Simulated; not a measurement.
# H₂ on a SiC(100) slab cut from the P6_3mc phase: bond length against height over the surface

Aim: map the energy of H₂ on a SiC(100) slab cut from the P6_3mc phase (16 atoms of substrate and one adsorbate in a 2 × 1 cell) over two coordinates, and find its wells, ridges and stiffness.

Method: DFT LDA, scalar-relativistic, plane waves, PAW.

13 further runs of the same task are left out: 1 that didn't finish, 12 set aside as unsound or not needed. Runs told in other sessions of the task aren't counted.

## Step 1: The structure to begin with

Symmetry: P6_3mc, No. 186, hexagonal system. The conventional cell has a = 3.056 Å, b = 3.056 Å, c = 5.016 Å, α = 90.00°, β = 90.00°, γ = 120.00°. Around Si (site symmetry 3m) lie 4 C at 1.87 to 1.89 Å. C (site symmetry 3m) has 4 Si at 1.87 to 1.89 Å in its first shell of neighbours.

Structure file:

```xyz
4
Lattice="3.0563 0.0000 0.0000 -1.5282 2.6468 0.0000 0.0000 0.0000 5.0163" Properties=species:S:1:pos:R:3 pbc="T T T"
Si    0.0000    1.7646    0.0231
Si    1.5282    0.8823    2.5313
C     0.0000    1.7646    1.9082
C     1.5282    0.8823    4.4164
```

It is the result of an earlier relaxation at this level (volume 10.14 Å³/atom; gap on the mesh: 2.13 eV).

## Step 2: The clean substrate in the cell of the map

A dipole layer in the vacuum cancels the field that periodic copies would set up if the slab's two faces differ.

Contents of input.yaml:

```yaml
crystal:
  lattice:
    - [6.1126145963, 0.0, 0.0]
    - [0.0, 5.0163291813, 0.0]
    - [0.0, 0.0, 21.4250251324]
  atoms:
    - { symbol: Si, position: [0.0, 0.9953970937, 0.186697564] }
    - { symbol: Si, position: [0.5, 0.9953970937, 0.186697564] }
    - { symbol: C, position: [0.0, 0.6196029063, 0.186697564] }
    - { symbol: C, position: [0.5, 0.6196029063, 0.186697564] }
    - { symbol: Si, position: [0.25, 0.4953970937, 0.227877442] }
    - { symbol: Si, position: [0.75, 0.4953970937, 0.227877442] }
    - { symbol: C, position: [0.25, 0.1196029063, 0.227877442] }
    - { symbol: C, position: [0.75, 0.1196029063, 0.227877442] }
    - { symbol: Si, position: [0.25, 0.9933394623, 0.3138679432] }
    - { symbol: Si, position: [0.75, 0.9933394623, 0.3138679432] }
    - { symbol: C, position: [0.25, 0.6245248121, 0.3140845904] }
    - { symbol: C, position: [0.75, 0.6245248121, 0.3140845904] }
    - { symbol: Si, position: [0.0, 0.4657447851, 0.3396025631] }
    - { symbol: Si, position: [0.5, 0.4657447851, 0.3396025631] }
    - { symbol: C, position: [0.0, 0.1236384346, 0.3465585261] }
    - { symbol: C, position: [0.5, 0.1236384346, 0.3465585261] }
basis:
  ecutwfc: 420
kpoints:
  mp_grid: { grid: [5, 6, 1] }
hamiltonian:
  xc: lda
  pseudopotentials: { kind: paw, paw: { folder: soft_1 } }
scf:
  occupations: { method: gaussian, width: 0.05 }
output:
  forces: true
  eigenvalues: true
efield:
  axis: 3
  dipole_correction: true
  ramp_width: 0.04
```

Command:

```bash
$ dft run input.yaml --threads 1 --pin off --max-ram 3072MiB --backend cpu --events-out ev --progress --plain --runs-dir out
```

The program printed:

```text
Warning: <dir> the record states the generating functional pbe (its physics header spells it `PBE`), which answers neither for hamiltonian.xc's functional nor for the lda family's — results may be inconsistent (PPs are generated against a specific XC)
Warning: <dir> the record states the generating functional pbe (its physics header spells it `PBE`), which answers neither for hamiltonian.xc's functional nor for the lda family's — results may be inconsistent (PPs are generated against a specific XC)
Warning: RAYON_NUM_THREADS=1 ignored (pool sized by the plan → 1); use --threads N
Engine: dft, aarch64-unknown-linux-gnu
Pseudopotentials: kind: paw
Pseudopotential: Si, paw, valence charge 4, recommended cutoff 420 eV (normal), <dir>
Pseudopotential: C, paw, valence charge 4, recommended cutoff 420 eV (normal), <dir>
Functional definition: SPW92
  exchange = slater_x
  correlation = pw_c
Crystal: 16 atoms, lattice volume = 656.953 Å³
Basis set: ecut = 420 eV, 12819 PW (Γ)
Bands: 48, of which v1, the nominal top of the filled ones, is band 32 counted from 1 (31 counted from 0)
Symmetry: 4 space group operations
Space group: Pm (ITA 6), of the structure as read, at distance tolerance 8.7e-5 Å
k-points: 12 of 30 (time reversal used)
Non-local potential: Si, projectors of the file, l = 0: 2, l = 1: 2, l = 2: 1
Non-local potential: C, projectors of the file, l = 0: 2, l = 1: 2, l = 2: 1
PAW form: soft (Blöchl's): semilocal exchange-correlation on the pseudo side does not see the compensation charge
PAW frozen core: Si, regenerated for the run's functional, and the local potential with it (the file was generated under x = pbe(κ = 0.804, μ = 0.2195149727645171), c = pbe(β = 0.06672455060314922))
PAW frozen core: C, regenerated for the run's functional, and the local potential with it (the file was generated under x = pbe(κ = 0.804, μ = 0.2195149727645171), c = pbe(β = 0.06672455060314922))
PAW one-centre angular grid: Si, 110 points (default); XC on 64 Gauss nodes
PAW one-centre angular grid: C, 110 points (default); XC on 64 Gauss nodes
Initial density: superposition of atomic densities (neutral atoms: chi_scale 0, normalization atom)
Initial wavefunctions: pseudopotential atomic-orbital guess
Functional: x = slater, c = lda
SCF iter   1: F=—  HF=-6825.959146 eV  |F-HF|=—  |Δ(HF+E_count)|=         —  Δρ=8.20e-2  dr2=6.68e1  ethr=3.10e-3  p=-0.000 e·Å  D=-1.31e-8 V/Å  ΔV_dip=0.00 eV  dr2_dipole=1.08e-1  V_vac-E_F(+/−)=8.24/8.24 eV  ⟨swp⟩=9.4  Hψ=3761  notcnv=0  defer=24
efield: sawtooth ramp at fractional position 0.7466 (placed from the atoms, in the widest stretch of the axis that holds none; the zero of the levels goes with the place), width 0.0400; the density the first Hamiltonian is built on has a dipole p = -0.000 e·Å; the dipole correction subtracts the counter field D = -1.31e-8 V/Å, which shifts the + side's vacuum level by +0.00 eV against the − side's; the planar-averaged density in the ramp window peaks in size at 2.7e-8 e/Å³
preconditioner: auto → Resta (q_TF=auto, 1.851 Å⁻¹)  ε∞=1.9  [insulator: Δε(μ)=2.977 eV  Ē_g=11.960 eV  σ=0.050 eV  W_gap=1.00  n_scr=80 (ndim 8)  ℏωp=11.6 eV  f_vac=0.636  D(μ)=0.00/eV (n_scr^D=0)  ε∞_Penn≈1.9  vacuum switching on, ρ_ref=1.0e-2 e/Å³]
SCF iter   2: F=—  HF=-6808.454922 eV  |F-HF|=—  |Δ(HF+E_count)|=    1.75e1  Δρ=3.45e-2  dr2=1.25e1  ethr=3.10e-3  p=-0.236 e·Å  D=-6.50e-2 V/Å  ΔV_dip=1.39 eV  dr2_dipole=1.32e0  V_vac-E_F(+/−)=6.06/4.67 eV  ⟨swp⟩=5.3  Hψ=1749  notcnv=0  defer=132
preconditioner: auto → LDOS  [insulator: Δε(μ)=0.093 eV  Ē_g=10.531 eV  σ=0.050 eV  W_gap=0.81  n_scr=80 (ndim 8)  ℏωp=11.6 eV  f_vac=0.647  D(μ)=1.46/eV (n_scr^D=4)  ε∞_Penn≈2.2  β→1.0]
SCF iter   3: F=—  HF=-6806.408777 eV  |F-HF|=—  |Δ(HF+E_count)|=    2.05e0  Δρ=8.24e-3  dr2=7.35e-1  ethr=3.10e-3  p=0.035 e·Å  D=9.74e-3 V/Å  ΔV_dip=-0.21 eV  dr2_dipole=1.96e-2  V_vac-E_F(+/−)=5.25/5.46 eV  ⟨swp⟩=3.6  Hψ=1162  notcnv=0  defer=126
SCF iter   4: F=—  HF=-6806.302607 eV  |F-HF|=—  |Δ(HF+E_count)|=   1.06e-1  Δρ=4.05e-3  dr2=2.87e-1  ethr=1.15e-3  p=-0.006 e·Å  D=-1.60e-3 V/Å  ΔV_dip=0.03 eV  dr2_dipole=5.03e-3  V_vac-E_F(+/−)=4.96/4.92 eV  ⟨swp⟩=3.3  Hψ=914  notcnv=0  defer=131
SCF iter   5: F=—  HF=-6806.243284 eV  |F-HF|=—  |Δ(HF+E_count)|=   5.93e-2  Δρ=1.25e-3  dr2=2.51e-2  ethr=4.48e-4  p=0.008 e·Å  D=2.28e-3 V/Å  ΔV_dip=-0.05 eV  dr2_dipole=3.74e-3  V_vac-E_F(+/−)=4.99/5.04 eV  ⟨swp⟩=2.9  Hψ=956  notcnv=0  defer=141
SCF iter   6: F=—  HF=-6806.238310 eV  |F-HF|=—  |Δ(HF+E_count)|=   4.97e-3  Δρ=3.54e-4  dr2=1.33e-3  ethr=3.92e-5  p=0.026 e·Å  D=7.12e-3 V/Å  ΔV_dip=-0.15 eV  dr2_dipole=1.30e-4  V_vac-E_F(+/−)=4.90/5.06 eV  ⟨swp⟩=2.1  Hψ=863  notcnv=0  defer=141
SCF iter   7: F=—  HF=-6806.238274 eV  |F-HF|=—  |Δ(HF+E_count)|=   3.60e-5  Δρ=1.17e-4  dr2=9.64e-5  ethr=2.08e-6  p=0.029 e·Å  D=7.94e-3 V/Å  ΔV_dip=-0.17 eV  dr2_dipole=8.54e-6  V_vac-E_F(+/−)=4.89/5.06 eV  ⟨swp⟩=2.2  Hψ=801  notcnv=0  defer=141
SCF iter   8: F=—  HF=-6806.238389 eV  |F-HF|=—  |Δ(HF+E_count)|=   1.14e-4  Δρ=3.22e-5  dr2=7.82e-6  ethr=1.51e-7  p=0.030 e·Å  D=8.27e-3 V/Å  ΔV_dip=-0.18 eV  dr2_dipole=1.44e-9  V_vac-E_F(+/−)=4.89/5.07 eV  ⟨swp⟩=2.1  Hψ=799  notcnv=0  defer=141
SCF iter   9: F=—  HF=-6806.238395 eV  |F-HF|=—  |Δ(HF+E_count)|=   6.13e-6  Δρ=1.09e-5  dr2=9.87e-7  ethr=1.22e-8  p=0.030 e·Å  D=8.32e-3 V/Å  ΔV_dip=-0.18 eV  dr2_dipole=5.11e-8  V_vac-E_F(+/−)=4.89/5.07 eV  ⟨swp⟩=2.2  Hψ=872  notcnv=0  defer=141
SCF iter  10: F=-6806.238396 eV  HF=-6806.238396 eV  |F-HF|=1.99e-7  |Δ(HF+E_count)|=   1.21e-6  Δρ=3.32e-6  dr2=7.20e-8  ethr=1.56e-10  p=0.030 e·Å  D=8.29e-3 V/Å  ΔV_dip=-0.18 eV  dr2_dipole=1.00e-10  V_vac-E_F(+/−)=4.89/5.07 eV  ⟨swp⟩=29.6  Hψ=6230  notcnv=0
SCF 1 converged in 10 iterations: F = -6806.238396 eV  dr2 = 7.20e-8
SCF converged after 10 iterations
Free energy (F): -6806.238396 eV
Harris-Foulkes:  -6806.238396 eV  (|F-HF|=1.99e-7)
Internal energy: -6806.238396 eV  (E = F + TS)
E sigma→0 (E₀):  -6806.238396 eV
Fermi energy:    -1.205576 eV
Dipole field:    D = 0.008280 V/Å  (p = 0.030062 e·Å, saw-weighted, corrected)
Work function:   Φ+ = 4.8881 eV   Φ− = 5.0655 eV
Levels:          The Fermi level and band energies are counted from a zero that moves with the ramp; work functions are not
--- Per-component energies (eV) ---
  E_band       = -480.377375
  E_kinetic    = 1048.533422
  E_local      = -26232.420977  (includes V_loc(G=0)·N_el)
  E_nonlocal   = 382.838374
  E_hartree    = 12630.638994
  E_xc         = -829.308522
  E_vxc        = -856.610314  (∫ρ·V_xc dr)
  E_paw        = -4619.234718  (= ΣΔE_a)
  E_vpaw       = -83.969112  (= ΣTr[D̂ρ^β])
  E_aug_tail   = 0.000385  (compensation charges beyond the density's cutoff)
  E_efield     = 0.000124  (sawtooth field / dipole correction)
  E_vefield    = -0.014283  (∫n·V_field dr)
  E_ewald      = 10811.537215
  E_core_change = 1.177306  (= ΣΔE_core)
  E_smearing   = -0.000000  (= −TS)
  E_closure    = 0.000000  (closes the sum)
  Σ components = -6806.238396   (vs F -6806.238396, Δ=0.00e0)
--- Forces (eV/Å), atoms counted from 1 ---
  atom   1  Si     0.00000000    -2.26009529     2.27084637
  atom   2  Si     0.00000000    -2.26009529     2.27084637
  atom   3  C      0.00000000     1.35332254     1.43726474
  atom   4  C      0.00000000     1.35332254     1.43726474
  atom   5  Si    -0.00000000     0.71899215    -2.61073461
  atom   6  Si    -0.00000000     0.71899215    -2.61073461
  atom   7  C     -0.00000000     0.19696957    -1.10309679
  atom   8  C     -0.00000000     0.19696957    -1.10309679
  atom   9  Si     0.00000000    -0.00827527     0.01383383
  atom  10  Si     0.00000000    -0.00827527     0.01383383
  atom  11  C     -0.00000000     0.00189288    -0.00466078
  atom  12  C     -0.00000000     0.00189288    -0.00466078
  atom  13  Si     0.00000000     0.00396606     0.00223907
  atom  14  Si     0.00000000     0.00396606     0.00223907
  atom  15  C     -0.00000000    -0.00682403    -0.00601533
  atom  16  C     -0.00000000    -0.00682403    -0.00601533
  max |Σ_I F_I| component: 6.47e-4 eV/Å
--- Band table (eV; the first three rows and the last of 12) ---
  k-point 0: bands = ["-16.9641", "-14.8763", "-14.4321", "-13.2558", "-13.2234", "-12.4632", "-11.9698", "-11.5773", "-10.2660", "-9.2779", "-9.0453", "-8.9364", "-7.9307", "-7.6722", "-7.5279", "-7.1982", "-6.2326", "-6.1463", "-5.7953", "-5.7359", "-5.1934", "-5.0711", "-4.5598", "-3.7268", "-3.5989", "-3.2954", "-3.0751", "-2.9735", "-2.6647", "-2.2208", "-1.6823", "-1.5577", "-0.4668", "-0.4288", "1.0750", "1.1038", "1.7604", "2.3119", "2.5481", "2.7016", "3.0699", "3.3607", "3.5261", "4.0591", "4.0793", "4.3239", "4.4540", "4.9791"]
  k-point 1: bands = ["-16.8329", "-14.7878", "-14.3248", "-13.7714", "-13.1341", "-12.5562", "-12.0099", "-11.9161", "-9.5385", "-9.5094", "-9.3324", "-9.0725", "-8.3902", "-7.7739", "-6.9845", "-6.8253", "-6.2745", "-5.9958", "-5.7760", "-5.2996", "-5.1025", "-4.5205", "-4.2506", "-3.8488", "-3.6949", "-3.3182", "-3.1007", "-3.0701", "-2.7988", "-2.1454", "-1.8308", "-1.7011", "-0.7412", "-0.4077", "0.8664", "0.9451", "1.7322", "2.4022", "2.4649", "2.9520", "3.1883", "3.4576", "3.6544", "3.7731", "4.0845", "4.3710", "4.4395", "4.7606"]
  k-point 2: bands = ["-16.4513", "-14.9572", "-14.1848", "-14.0291", "-12.9128", "-12.8697", "-12.8217", "-11.8293", "-9.8805", "-9.8168", "-9.1261", "-8.7157", "-8.6086", "-8.0055", "-7.1095", "-5.7585", "-5.6653", "-5.4544", "-5.0752", "-4.8562", "-4.5309", "-4.5135", "-4.4684", "-3.8180", "-3.8073", "-3.7917", "-3.1823", "-3.0238", "-2.7222", "-2.1707", "-2.0612", "-1.8676", "-0.9255", "-0.5214", "0.3577", "0.6964", "1.9829", "2.2959", "2.6280", "2.8583", "3.0213", "3.4444", "3.7699", "4.0075", "4.0158", "4.2395", "4.4198", "4.8141"]
  k-point 11: bands = ["-15.5125", "-15.0472", "-14.9215", "-14.4632", "-13.4067", "-12.9546", "-12.9397", "-12.4322", "-9.1166", "-8.7543", "-8.2881", "-7.9553", "-7.5548", "-7.3509", "-6.8295", "-6.4251", "-6.2005", "-6.1219", "-5.8829", "-5.6441", "-4.8723", "-4.6708", "-4.5180", "-4.2610", "-3.8198", "-3.8189", "-3.7695", "-3.6932", "-2.5788", "-2.3481", "-2.0790", "-1.7369", "-0.8870", "-0.6012", "0.1117", "0.5282", "2.9672", "3.1878", "3.3361", "3.5281", "3.6737", "3.9469", "3.9606", "4.3847", "4.8766", "4.9002", "4.9745", "5.3221"]
```

It took 50 s on 1 thread of Arm Neoverse V2, shared host; peak memory 0.67 GiB.

Read from this run: gap on the mesh 0.56 eV (a mesh can miss band crossings, so it may be none); dipole along +c 0.030 e·Å per cell.

Plane-averaged electrostatic potential energy of an electron across the slab, counted from the valence-band top:

(z (Å), V (eV)): (0.00, 5.34), (0.30, 5.34), (0.60, 5.34), (0.89, 5.34), (1.19, 5.33), (1.49, 5.31), (1.79, 5.26), (2.08, 5.15), (2.38, 4.90), (2.68, 4.35), (2.98, 3.13), (3.27, 0.34), (3.57, -4.73), (3.87, -8.34), (4.17, -10.46), (4.46, -11.90), (4.76, -10.32), (5.06, -8.36), (5.36, -4.76), (5.65, -0.91), (5.95, -1.18), (6.25, -5.70), (6.55, -10.66), (6.84, -14.35), (7.14, -14.64), (7.44, -11.17), (7.74, -6.49), (8.03, -0.47), (8.33, 2.77), (8.63, 4.12), (8.93, 4.71), (9.22, 4.97), (9.52, 5.08), (9.82, 5.13), (10.12, 5.15), (10.41, 5.16), (10.71, 5.16), (11.01, 5.17), (11.31, 5.17), (11.61, 5.17), (11.90, 5.17), (12.20, 5.17), (12.50, 5.17), (12.80, 5.17), (13.09, 5.17), (13.39, 5.17)

## Step 3: Setting up the map

Atoms count from 1 in the order of the input.

H2 lies flat over one site of a rigid substrate while its bond length and height are varied.

The axes are (1) distance H17-H18: 8 values from 0.650 to 2.650 Å; (2) height of the H2 axis above the plane of C15: 9 values from 0.45 to 3.60 Å.

Nothing else is relaxed. Points are written as (first, second).

Of the runs on the grid, 8 are shown in the steps below; the others differ only in the two coordinates.

## Step 4: Point (0.650 Å, 0.45 Å)

Changes to input.yaml since step 2:

```diff
@@ -22,2 +22,4 @@
     - { symbol: C, position: [0.5, 0.1236384346, 0.3465585261] }
+    - { symbol: H, position: [0.9166666667, 0.6731809323, 0.3675620021] }
+    - { symbol: H, position: [0.9166666667, 0.8027577556, 0.3675620021] }
 basis:
```

Command:

```bash
$ dft run input.yaml --threads 1 --pin off --max-ram 3072MiB --backend cpu --events-out ev --progress --plain --runs-dir out
```

The program printed (excerpt; [...] marks lines left out):

```text
Warning: <dir> the record states the generating functional pbe (its physics header spells it `PBE`), which answers neither for hamiltonian.xc's functional nor for the lda family's — results may be inconsistent (PPs are generated against a specific XC)
[...]
Warning: RAYON_NUM_THREADS=1 ignored (pool sized by the plan → 1); use --threads N
[...]
[... 3 set-up lines as earlier in the session ...]
Pseudopotential: H, paw, valence charge 1, recommended cutoff 420 eV (normal), <dir>
[... 1 set-up line as earlier in the session ...]
[...]
Crystal: 18 atoms, lattice volume = 656.953 Å³
Basis set: ecut = 420 eV, 12819 PW (Γ)
Bands: 51, of which v1, the nominal top of the filled ones, is band 33 counted from 1 (32 counted from 0)
Symmetry: 1 space group operations
Space group: P1 (ITA 1), of the structure as read, at distance tolerance 8.7e-5 Å
k-points: 16 of 30 (time reversal used)
[...]
SCF iter  11: F=-6832.849309 eV  HF=-6832.849309 eV  |F-HF|=3.07e-8  |Δ(HF+E_count)|=   2.86e-7  Δρ=1.34e-6  dr2=1.96e-8  ethr=1.52e-10  p=0.101 e·Å  D=2.79e-2 V/Å  ΔV_dip=-0.60 eV  dr2_dipole=2.46e-9  V_vac-E_F(+/−)=4.51/5.11 eV  ⟨swp⟩=30.9  Hψ=8452  notcnv=0
[...]
SCF converged after 11 iterations
Free energy (F): -6832.849309 eV
[...]
E sigma→0 (E₀):  -6832.849309 eV
Fermi energy:    -0.971162 eV
Dipole field:    D = 0.027829 V/Å  (p = 0.101035 e·Å, saw-weighted, corrected)
Work function:   Φ+ = 4.5085 eV   Φ− = 5.1047 eV
Levels:          The Fermi level and band energies are counted from a zero that moves with the ramp; work functions are not
[...]
--- Forces (eV/Å), atoms counted from 1 ---
  atom   1  Si     0.01999493    -2.20978061     2.24881535
  atom   2  Si    -0.02698299    -2.27561753     1.83951941
  atom   3  C     -0.00976655     1.27692015     1.52660669
  atom   4  C     -0.01364562     1.37960205     1.32456557
  atom   5  Si     0.16949200     0.83982470    -2.75410139
  atom   6  Si    -0.54737315     0.89924400    -2.72146304
  atom   7  C     -0.11561223     0.14481400    -0.82580759
  atom   8  C      0.08793514     0.03413567    -0.84410622
[...]
--- Band table (eV; the first three rows and the last of 16) ---
[...]
```

Wall time 73 s (1 thread of Arm Neoverse V2, shared host); peak memory 0.77 GiB.

Read from this run: gap on the mesh 0.55 eV (a mesh can miss band crossings, so it may be none); dipole along +c 0.101 e·Å per cell.

## Step 5: Grid point (0.650 Å, 1.73 Å)

Changes to input.yaml since step 4:

```diff
@@ -22,4 +22,4 @@
     - { symbol: C, position: [0.5, 0.1236384346, 0.3465585261] }
-    - { symbol: H, position: [0.9166666667, 0.6731809323, 0.3675620021] }
-    - { symbol: H, position: [0.9166666667, 0.8027577556, 0.3675620021] }
+    - { symbol: H, position: [0.9166666667, 0.6731809323, 0.4273052226] }
+    - { symbol: H, position: [0.9166666667, 0.8027577556, 0.4273052226] }
 basis:
```

Command:

```bash
$ dft run input.yaml --threads 1 --pin off --max-ram 3072MiB --backend cpu --events-out ev --progress --plain --runs-dir out
```

The program printed (excerpt; [...] marks lines left out):

```text
[...]
SCF converged after 10 iterations
Free energy (F): -6836.979920 eV
[...]
E sigma→0 (E₀):  -6836.979920 eV
Fermi energy:    -1.028409 eV
Dipole field:    D = 0.022815 V/Å  (p = 0.082832 e·Å, saw-weighted, corrected)
Work function:   Φ+ = 4.5950 eV   Φ− = 5.0839 eV
Levels:          The Fermi level and band energies are counted from a zero that moves with the ramp; work functions are not
[...]
--- Forces (eV/Å), atoms counted from 1 ---
  atom   1  Si    -0.00829531    -2.25237014     2.25913363
  atom   2  Si     0.01083170    -2.27524024     2.22218575
  atom   3  C      0.00399550     1.35375333     1.44235211
  atom   4  C     -0.01927576     1.35627272     1.44684080
  atom   5  Si     0.00765775     0.73017810    -2.65697035
  atom   6  Si    -0.03237959     0.76824706    -2.56112093
  atom   7  C     -0.01379007     0.19333327    -1.06488412
  atom   8  C      0.00944144     0.18663745    -1.09134997
[...]
--- Band table (eV; the first three rows and the last of 16) ---
[...]
```

It took 72 s on 1 thread of Arm Neoverse V2, shared host; peak memory 0.77 GiB.

From the log: gap on the mesh 0.61 eV (a mesh can miss band crossings, so it may be none); dipole along +c 0.083 e·Å per cell.

## Step 6: Grid point (0.650 Å, 0.77 Å)

Changes to input.yaml since step 5:

```diff
@@ -22,4 +22,4 @@
     - { symbol: C, position: [0.5, 0.1236384346, 0.3465585261] }
-    - { symbol: H, position: [0.9166666667, 0.6731809323, 0.4273052226] }
-    - { symbol: H, position: [0.9166666667, 0.8027577556, 0.4273052226] }
+    - { symbol: H, position: [0.9166666667, 0.6731809323, 0.3824978072] }
+    - { symbol: H, position: [0.9166666667, 0.8027577556, 0.3824978072] }
 basis:
```

Command:

```bash
$ dft run input.yaml --threads 1 --pin off --max-ram 3072MiB --backend cpu --events-out ev --progress --plain --runs-dir out
```

The program printed (excerpt; [...] marks lines left out):

```text
Warning: <dir> the record states the generating functional pbe (its physics header spells it `PBE`), which answers neither for hamiltonian.xc's functional nor for the lda family's — results may be inconsistent (PPs are generated against a specific XC)
[...]
Warning: RAYON_NUM_THREADS=1 ignored (pool sized by the plan → 1); use --threads N
[...]
[... 5 set-up lines as earlier in the session ...]
[...]
Crystal: 18 atoms, lattice volume = 656.953 Å³
Basis set: ecut = 420 eV, 12819 PW (Γ)
Bands: 51, of which v1, the nominal top of the filled ones, is band 33 counted from 1 (32 counted from 0)
[... 2 set-up lines as earlier in the session ...]
k-points: 16 of 30 (time reversal used)
[...]
SCF iter  11: F=-6835.085851 eV  HF=-6835.085851 eV  |F-HF|=5.22e-8  |Δ(HF+E_count)|=   2.18e-7  Δρ=1.43e-6  dr2=1.53e-8  ethr=1.52e-10  p=0.105 e·Å  D=2.91e-2 V/Å  ΔV_dip=-0.62 eV  dr2_dipole=9.37e-10  V_vac-E_F(+/−)=4.50/5.13 eV  ⟨swp⟩=32.6  Hψ=8490  notcnv=0
[...]
SCF converged after 11 iterations
Free energy (F): -6835.085851 eV
[...]
E sigma→0 (E₀):  -6835.085851 eV
Fermi energy:    -0.991479 eV
Dipole field:    D = 0.029036 V/Å  (p = 0.105417 e·Å, saw-weighted, corrected)
Work function:   Φ+ = 4.5039 eV   Φ− = 5.1260 eV
Levels:          The Fermi level and band energies are counted from a zero that moves with the ramp; work functions are not
[...]
--- Forces (eV/Å), atoms counted from 1 ---
  atom   1  Si    -0.00607661    -2.22293173     2.24138784
  atom   2  Si     0.00335339    -2.28912415     1.98249711
  atom   3  C      0.00530475     1.30848502     1.49817017
  atom   4  C     -0.05061776     1.36562989     1.36588097
  atom   5  Si     0.10373334     0.80895751    -2.76908980
  atom   6  Si    -0.37341632     0.89359838    -2.59698335
  atom   7  C     -0.08689030     0.16238864    -0.88276413
  atom   8  C      0.05342790     0.08992399    -0.95083848
[...]
--- Band table (eV; the first three rows and the last of 16) ---
[...]
```

It took 73 s on 1 thread of Arm Neoverse V2, shared host; peak memory 0.77 GiB.

From the log: gap on the mesh 0.62 eV (a mesh can miss band crossings, so it may be none); dipole along +c 0.105 e·Å per cell.

[end of part 1 of 2]
